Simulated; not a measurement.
**SnF4: a two-dimensional strain map**

This session takes SnF4 and sets out to map the energy over biaxial and axial strain.

Program: an electronic-structure code. Level of theory: DFT r2SCAN, scalar-relativistic, plane waves, PAW. These are calculated values, not measurements.

**1. The structure to begin with**

It takes space group I4/mmm (No. 139, tetragonal). The conventional cell has a = 4.050 Å, b = 4.050 Å, c = 7.930 Å, α = 90.00°, β = 90.00°, γ = 90.00°. Sn (site symmetry 4/mmm) has 6 F at 1.88 to 2.02 Å in its first shell of neighbours. F (site symmetry 4mm) has 1 Sn at 1.88 Å in its first shell of neighbours. F (site symmetry mmm) is surrounded by 2 Sn at 2.02 Å.

Structure file:

```cif
data_structure
_symmetry_space_group_name_H-M 'I4/mmm'
_symmetry_Int_Tables_number 139
_cell_length_a 4.0500
_cell_length_b 4.0500
_cell_length_c 7.9300
_cell_angle_alpha 90.000
_cell_angle_beta 90.000
_cell_angle_gamma 90.000
_cell_volume 130.07
loop_
_atom_site_label
_atom_site_type_symbol
_atom_site_symmetry_multiplicity
_atom_site_Wyckoff_symbol
_atom_site_fract_x
_atom_site_fract_y
_atom_site_fract_z
_atom_site_occupancy
Sn1 Sn 2 a 0.00000 0.00000 0.00000 1
F1 F 4 e 0.00000 0.00000 0.23700 1
F2 F 4 c 0.00000 0.50000 0.00000 1
```

The cell is taken as given, not relaxed at this level.

**2. Zero of energy**

The reference gives a free energy of -9279.1674 eV, pressure 2.14 GPa, largest force 0.240 eV/Å and gap on the mesh 4.32 eV. It was computed beforehand with the settings of the runs below.

**3. The scan: a two-dimensional strain map**

The cell is strained by p along both x and y and by q along z, with fractional coordinates fixed.

**4. At p = -0.050, q = -0.050**

input.yaml

```yaml
crystal:
  lattice:
    - [-1.92375, 1.92375, 3.76675]
    - [1.92375, -1.92375, 3.76675]
    - [1.92375, 1.92375, -3.76675]
  atoms:
    - { symbol: Sn, position: [0.0, 0.0, 0.0] }
    - { symbol: F, position: [0.237, 0.237, 0.0] }
    - { symbol: F, position: [0.763, 0.763, 0.0] }
    - { symbol: F, position: [0.5, 0.0, 0.5] }
    - { symbol: F, position: [0.0, 0.5, 0.5] }
basis:
  ecutwfc: 500
kpoints:
  mp_grid: { grid: [8, 8, 8] }
hamiltonian:
  xc: r2scan
scf:
  occupations: { method: gaussian, width: 0.05 }
output:
  forces: true
  stress: true
  eigenvalues: true
  write_density: true
  write_potential: true
  elf: true
  volumetric_format: npy
```

Run with:

```bash
> dft run input.yaml --threads 1 --pin off --max-ram 2560MiB --backend cpu --events-out ev --progress --plain --runs-dir out
```

Output:

```text
Warning: RAYON_NUM_THREADS=1 ignored (pool sized by the plan → 1); use --threads N
Engine: dft, aarch64-unknown-linux-gnu
Pseudopotentials: kind: paw
Pseudopotential: Sn, paw, valence charge 14, recommended cutoff 500 eV (meta_gga), Sn.paw
Pseudopotential: F, paw, valence charge 7, recommended cutoff 500 eV (meta_gga), F.paw
Functional definition: r2SCAN
  parameter k0 = 0.174
  parameter k1 = 0.065
  parameter a1 = 4.9479
  exchange = r2scan_x(k0 = k0, k1 = k1, a1 = a1)
  correlation = r2scan_c
Crystal: 5 atoms, lattice volume = 55.760 Å³
Basis set: ecut = 500 eV, 1401 PW (Γ), exchange–correlation on 144×144×144 points (64 copies of the dense FFT grid, shifted against one another)
Bands: 26, of which v1, the nominal top of the filled ones, is band 21 counted from 1 (20 counted from 0)
Symmetry: 16 space group operations
Space group: I4/mmm (ITA 139), of the structure as read, at distance tolerance 3.8e-5 Å
k-points: 59 of 512
Non-local potential: Sn, projectors of the file, l = 0: 2, l = 1: 2, l = 2: 2, l = 3: 2
Non-local potential: F, projectors of the file, l = 0: 2, l = 1: 2, l = 2: 1
PAW form: soft (Blöchl's): semilocal exchange-correlation on the pseudo side does not see the compensation charge
PAW frozen core: Sn, regenerated for the run's functional (the file was generated under x = pbe(κ = 0.804, μ = 0.2195149727645171), c = pbe(β = 0.06672455060314922))
PAW frozen core: F, regenerated for the run's functional (the file was generated under x = pbe(κ = 0.804, μ = 0.2195149727645171), c = pbe(β = 0.06672455060314922))
PAW one-centre angular grid: Sn, 590 points (default); XC on 249 of its mesh's 2787 points in the sphere
PAW one-centre angular grid: F, 302 points (default); XC on 160 Gauss nodes
Initial density: superposition of atomic densities (neutral atoms: chi_scale 0, normalization atom), corrected by the library's trained network
Initial wavefunctions: pseudopotential atomic-orbital guess
Functional: x = r2scan, c = r2scan; τ floored in thin density (d = 2e-4 eV/Å³)
SCF iter   1: F=—  HF=-9278.186329 eV  |F-HF|=—  |Δ(HF+E_count)|=         —  Δρ=1.10e-2  dr2=5.17e-2  dr2_τ=2.19e-1  ethr=1.77e-3  ⟨swp⟩=6.1  Hψ=7289  notcnv=0
preconditioner: auto → none  [insulator: Δε(μ)=6.082 eV  Ē_g=23.698 eV  σ=0.050 eV  W_gap=1.00  n_scr=14 (ndim 8)  ℏωp=32.2 eV  f_vac=0.065  D(μ)=0.00/eV (n_scr^D=0)  ε∞_Penn≈2.8]
SCF iter   2: F=—  HF=-9278.254402 eV  |F-HF|=—  |Δ(HF+E_count)|=   6.81e-2  Δρ=6.29e-3  dr2=6.93e-3  dr2_τ=1.74e-3  ethr=1.23e-4  ⟨swp⟩=2.9  Hψ=3659  notcnv=0  defer=59
SCF iter   3: F=—  HF=-9278.254573 eV  |F-HF|=—  |Δ(HF+E_count)|=   1.71e-4  Δρ=2.38e-3  dr2=1.50e-3  dr2_τ=2.32e-4  ethr=1.65e-5  ⟨swp⟩=2.0  Hψ=2759  notcnv=0  defer=59
SCF iter   4: F=—  HF=-9278.254345 eV  |F-HF|=—  |Δ(HF+E_count)|=   2.29e-4  Δρ=5.90e-4  dr2=1.23e-4  dr2_τ=1.73e-5  ethr=3.56e-6  ⟨swp⟩=2.1  Hψ=1988  notcnv=0  defer=59
SCF iter   5: F=—  HF=-9278.254312 eV  |F-HF|=—  |Δ(HF+E_count)|=   3.26e-5  Δρ=1.40e-4  dr2=3.78e-6  dr2_τ=7.18e-7  ethr=2.93e-7  ⟨swp⟩=2.0  Hψ=2309  notcnv=0  defer=59
SCF iter   6: F=—  HF=-9278.254311 eV  |F-HF|=—  |Δ(HF+E_count)|=   7.80e-7  Δρ=3.91e-5  dr2=4.01e-7  dr2_τ=7.49e-8  ethr=9.01e-9  ⟨swp⟩=2.1  Hψ=2435  notcnv=0  defer=59
SCF iter   7: F=-9278.254311 eV  HF=-9278.254311 eV  |F-HF|=8.81e-9  |Δ(HF+E_count)|=   2.34e-8  Δρ=7.74e-6  dr2=2.22e-8  dr2_τ=1.95e-9  ethr=2.38e-10  ⟨swp⟩=13.6  Hψ=11431  notcnv=0
SCF 1 converged in 7 iterations: F = -9278.254311 eV  dr2 = 2.22e-8
SCF converged after 7 iterations
Free energy (F): -9278.254311 eV
Harris-Foulkes:  -9278.254311 eV  (|F-HF|=8.81e-9)
Internal energy: -9278.254311 eV  (E = F + TS)
E sigma→0 (E₀):  -9278.254311 eV
Fermi energy:    6.957325 eV
--- Per-component energies (eV) ---
  E_band       = -263.515763
  E_kinetic    = 1033.032722
  E_local      = -3219.909570  (includes V_loc(G=0)·N_el)
  E_nonlocal   = 265.417697
  E_hartree    = 1426.770506
  E_xc         = -688.643657
  E_vxc        = -564.965184  (∫ρ·V_xc dr)
  E_paw        = -4991.070914  (= ΣΔE_a)
  E_vpaw       = -670.366718  (= ΣTr[D̂ρ^β])
  E_aug_tail   = 0.004262  (compensation charges beyond the density's cutoff)
  E_vtau       = 39.733505  (kinetic-family band-sum trace: ∫τ·v_τ [+ j·A + Jᵃ·Aᵃ] dr)
  E_ewald      = -3104.465112
  E_core_change = 0.609754  (= ΣΔE_core)
  E_smearing   = -0.000000  (= −TS)
  E_closure    = 0.000000  (closes the sum)
  Σ components = -9278.254311   (vs F -9278.254311, Δ=0.00e0)
--- Forces (eV/Å), atoms counted from 1 ---
  atom   1  Sn    -0.00000000     0.00000000     0.00000000
  atom   2  F     -0.00000000    -0.00000000     3.87457199
  atom   3  F      0.00000000    -0.00000000    -3.87457199
  atom   4  F      0.00000000     0.00000000    -0.00000000
  atom   5  F      0.00000000     0.00000000    -0.00000000
  max |Σ_I F_I| component: 1.63e-19 eV/Å
--- Stress (GPa, compression-positive) ---
       29.085905       0.000000       0.000000
        0.000000      29.085905       0.000000
        0.000000       0.000000      42.604164
  P = ⅓ Tr σ = 33.5920 GPa (335.920 kbar)
--- Band table (eV; the first three rows and the last of 59) ---
  k-point 0: bands = ["-20.2458", "-20.1978", "-19.1986", "-17.3206", "-14.9165", "-14.7985", "-14.7985", "-13.3169", "-12.8694", "-2.1203", "-2.1203", "-0.5145", "1.3197", "1.3197", "1.3465", "1.3645", "2.4517", "2.4517", "2.6189", "3.6644", "3.6644", "9.9031", "17.7983", "19.6820", "19.6820", "20.4282"]
  k-point 1: bands = ["-20.1367", "-20.1047", "-19.1747", "-17.3546", "-14.9289", "-14.8053", "-14.8025", "-13.6585", "-12.9769", "-2.5898", "-1.6033", "-0.3614", "1.1118", "1.1431", "1.4294", "1.8265", "2.5458", "2.6267", "2.6592", "3.3280", "3.6742", "10.4716", "18.0851", "19.0057", "19.4484", "20.6622"]
  k-point 2: bands = ["-19.8536", "-19.8504", "-19.1168", "-17.4352", "-14.9593", "-14.8218", "-14.8128", "-14.4471", "-13.2630", "-3.4147", "-0.3511", "0.0641", "0.6981", "0.7897", "1.7064", "2.3143", "2.4257", "2.7775", "2.9112", "3.1857", "3.6877", "11.8904", "17.4646", "18.2632", "19.2286", "19.7184"]
  k-point 58: bands = ["-20.2414", "-20.2050", "-18.8038", "-17.8157", "-14.9157", "-14.7880", "-14.7880", "-13.3180", "-12.8499", "-2.2868", "-2.2868", "0.6356", "0.8064", "1.2534", "1.2534", "1.5166", "1.5888", "2.6202", "2.6202", "3.8140", "3.8140", "11.6457", "16.5601", "18.1066", "20.1431", "20.4982"]
```

Wall time 19 s (1 thread of Arm Neoverse V1, shared host); peak memory 0.57 GiB.

Axes a, b and c in the maps are those of this run's conventional cell (a, b, c = 3.848, 3.848, 7.534 Å).

Density in a lattice plane of the grid's cell (edges 3.85 and 7.53 Å, at 0.000 of the third edge), which holds Sn and F.

Values in e/Å³, 12 rows by 6 columns:
```
 3.13  0.75  0.50  1.89  0.50  0.75
 3.59  0.74  0.08  0.07  0.08  0.74
12.74  1.67  0.06  0.02  0.06  1.67
 1.10  0.28  0.05  0.07  0.05  0.28
 0.04  0.05  0.41  1.89  0.41  0.05
 0.01  0.06  1.83 14.11  1.83  0.06
 0.04  0.05  0.41  1.89  0.41  0.05
 1.10  0.28  0.05  0.07  0.05  0.28
12.74  1.67  0.06  0.02  0.06  1.67
 3.59  0.74  0.08  0.07  0.08  0.74
 3.13  0.75  0.50  1.89  0.50  0.75
17.27  2.99  2.02 14.11  2.02  2.99
```
Columns run along the first of these edges and rows up along the second, over one cell in 6 and 12 even steps from the bottom left corner. Atoms in the plane (fractional): Sn at (0.00, 0.00), F at (0.00, 0.24), F at (0.00, 0.76), F at (0.50, 0.50), F at (0.50, 0.00).

ELF in the same plane.

Ten even steps from '0' (0.00) to '9' (0.81):
```
001179997110
111038983011
775101310157
699500000599
699610001699
998400000489
873002320037
100058985000
000599999500
001798489710
000599999500
100058985000
873002320037
998400000489
699610001699
699500000599
775101310157
111038983011
001179997110
001188488110
```
Columns run along the first of these edges and rows up along the second, over one cell in 12 and 20 even steps from the bottom left corner. Atoms in the plane (fractional): Sn at (0.00, 0.00), F at (0.00, 0.24), F at (0.00, 0.76), F at (0.50, 0.50), F at (0.50, 0.00).

Both are smooth fields of the valence electrons: close to the nuclei they are not physical.

Maxima of ELF outside the ion cores: 0.83 beside F, off the lines to its neighbours, 0.6 Å from F; 0.83 in the shell around F, 0.6 Å from F.

**5. p = -0.050, q = 0.000**

input.yaml: that of step 4 with these lines changed.

```diff
@@ -2,5 +2,5 @@
   lattice:
-    - [-1.92375, 1.92375, 3.76675]
-    - [1.92375, -1.92375, 3.76675]
-    - [1.92375, 1.92375, -3.76675]
+    - [-1.92375, 1.92375, 3.965]
+    - [1.92375, -1.92375, 3.965]
+    - [1.92375, 1.92375, -3.965]
   atoms:
@@ -23,5 +23 @@
   eigenvalues: true
-  write_density: true
-  write_potential: true
-  elf: true
-  volumetric_format: npy
```

Run with:

```bash
> dft run input.yaml --threads 1 --pin off --max-ram 2560MiB --backend cpu --events-out ev --progress --plain --runs-dir out
```

Output (excerpt; [...] marks lines left out):

```text
[...]
SCF converged after 7 iterations
Free energy (F): -9278.668744 eV
[...]
E sigma→0 (E₀):  -9278.668744 eV
Fermi energy:    6.145990 eV
[...]
--- Forces (eV/Å), atoms counted from 1 ---
  atom   1  Sn    -0.00000000     0.00000000     0.00000000
  atom   2  F      0.00000000     0.00000000     0.59703725
  atom   3  F      0.00000000     0.00000000    -0.59703725
  atom   4  F      0.00000000     0.00000000     0.00000000
  atom   5  F      0.00000000     0.00000000     0.00000000
[...]
--- Stress (GPa, compression-positive) ---
       25.453015       0.000000      -0.000000
        0.000000      25.453015      -0.000000
        0.000000       0.000000       5.407425
  P = ⅓ Tr σ = 18.7712 GPa (187.712 kbar)
--- Band table (eV; the first three rows and the last of 59) ---
[... band rows left out ...]
[...]
```

Run time: 17 s. Hardware: 1 thread of Arm Neoverse V1, shared host; peak memory 0.58 GiB.

**6. At p = -0.050, q = 0.050**

input.yaml: that of step 5 with these lines changed.

```diff
@@ -2,5 +2,5 @@
   lattice:
-    - [-1.92375, 1.92375, 3.965]
-    - [1.92375, -1.92375, 3.965]
-    - [1.92375, 1.92375, -3.965]
+    - [-1.92375, 1.92375, 4.16325]
+    - [1.92375, -1.92375, 4.16325]
+    - [1.92375, 1.92375, -4.16325]
   atoms:
```

Run with:

```bash
> dft run input.yaml --threads 1 --pin off --max-ram 2560MiB --backend cpu --events-out ev --progress --plain --runs-dir out
```

Output (excerpt; [...] marks lines left out):

```text
[...]
SCF converged after 7 iterations
Free energy (F): -9278.534807 eV
[...]
E sigma→0 (E₀):  -9278.534807 eV
Fermi energy:    5.430225 eV
[...]
--- Forces (eV/Å), atoms counted from 1 ---
  atom   1  Sn    -0.00000000     0.00000000    -0.00000000
  atom   2  F      0.00000000     0.00000000    -1.43009505
  atom   3  F      0.00000000     0.00000000     1.43009505
  atom   4  F      0.00000000     0.00000000     0.00000000
  atom   5  F      0.00000000     0.00000000     0.00000000
[...]
--- Stress (GPa, compression-positive) ---
       23.019705       0.000000       0.000000
        0.000000      23.019705      -0.000000
        0.000000      -0.000000     -18.217999
  P = ⅓ Tr σ = 9.2738 GPa (92.738 kbar)
--- Band table (eV; the first three rows and the last of 59) ---
[... band rows left out ...]
[...]
```

Run time: 16 s. Hardware: 1 thread of Arm Neoverse V1, shared host; peak memory 0.67 GiB.

**7. At p = 0.000, q = -0.050**

input.yaml: that of step 6 with these lines changed.

```diff
@@ -2,5 +2,5 @@
   lattice:
-    - [-1.92375, 1.92375, 4.16325]
-    - [1.92375, -1.92375, 4.16325]
-    - [1.92375, 1.92375, -4.16325]
+    - [-2.025, 2.025, 3.76675]
+    - [2.025, -2.025, 3.76675]
+    - [2.025, 2.025, -3.76675]
   atoms:
```

Run with:

```bash
> dft run input.yaml --threads 1 --pin off --max-ram 2560MiB --backend cpu --events-out ev --progress --plain --runs-dir out
```

Output (excerpt; [...] marks lines left out):

```text
[...]
SCF converged after 7 iterations
Free energy (F): -9278.831257 eV
[...]
E sigma→0 (E₀):  -9278.831257 eV
Fermi energy:    5.010461 eV
[...]
--- Forces (eV/Å), atoms counted from 1 ---
  atom   1  Sn    -0.00000000     0.00000000     0.00000000
  atom   2  F      0.00000000     0.00000000     3.42372626
  atom   3  F      0.00000000     0.00000000    -3.42372626
  atom   4  F      0.00000000     0.00000000    -0.00000000
  atom   5  F      0.00000000     0.00000000    -0.00000000
[...]
--- Stress (GPa, compression-positive) ---
        4.288764      -0.000000       0.000000
       -0.000000       4.288764       0.000000
        0.000000      -0.000000      33.703076
  P = ⅓ Tr σ = 14.0935 GPa (140.935 kbar)
--- Band table (eV; the first three rows and the last of 59) ---
[... band rows left out ...]
[...]
```

Run time: 17 s. Hardware: 1 thread of Arm Neoverse V1, shared host; peak memory 0.58 GiB.

**8. Point p = 0.000, q = 0.050**

input.yaml: that of step 7 with these lines changed.

```diff
@@ -2,5 +2,5 @@
   lattice:
-    - [-2.025, 2.025, 3.76675]
-    - [2.025, -2.025, 3.76675]
-    - [2.025, 2.025, -3.76675]
+    - [-2.025, 2.025, 4.16325]
+    - [2.025, -2.025, 4.16325]
+    - [2.025, 2.025, -4.16325]
   atoms:
```

Run with:

```bash
> dft run input.yaml --threads 1 --pin off --max-ram 2560MiB --backend cpu --events-out ev --progress --plain --runs-dir out
```

Output (excerpt; [...] marks lines left out):

```text
[...]
SCF converged after 7 iterations
Free energy (F): -9278.986818 eV
[...]
E sigma→0 (E₀):  -9278.986818 eV
Fermi energy:    3.602766 eV
[...]
--- Forces (eV/Å), atoms counted from 1 ---
  atom   1  Sn    -0.00000000     0.00000000     0.00000000
  atom   2  F      0.00000000    -0.00000000    -1.70203431
  atom   3  F      0.00000000    -0.00000000     1.70203431
  atom   4  F      0.00000000     0.00000000    -0.00000000
  atom   5  F      0.00000000    -0.00000000     0.00000000
[...]
--- Stress (GPa, compression-positive) ---
        1.151831      -0.000000      -0.000000
       -0.000000       1.151831      -0.000000
        0.000000       0.000000     -18.061914
  P = ⅓ Tr σ = -5.2528 GPa (-52.528 kbar)
--- Band table (eV; the first three rows and the last of 59) ---
[... band rows left out ...]
[...]
```

It took 17 s on 1 thread of Arm Neoverse V1, shared host; peak memory 0.67 GiB.

(Part 1 of 3 ends here.)
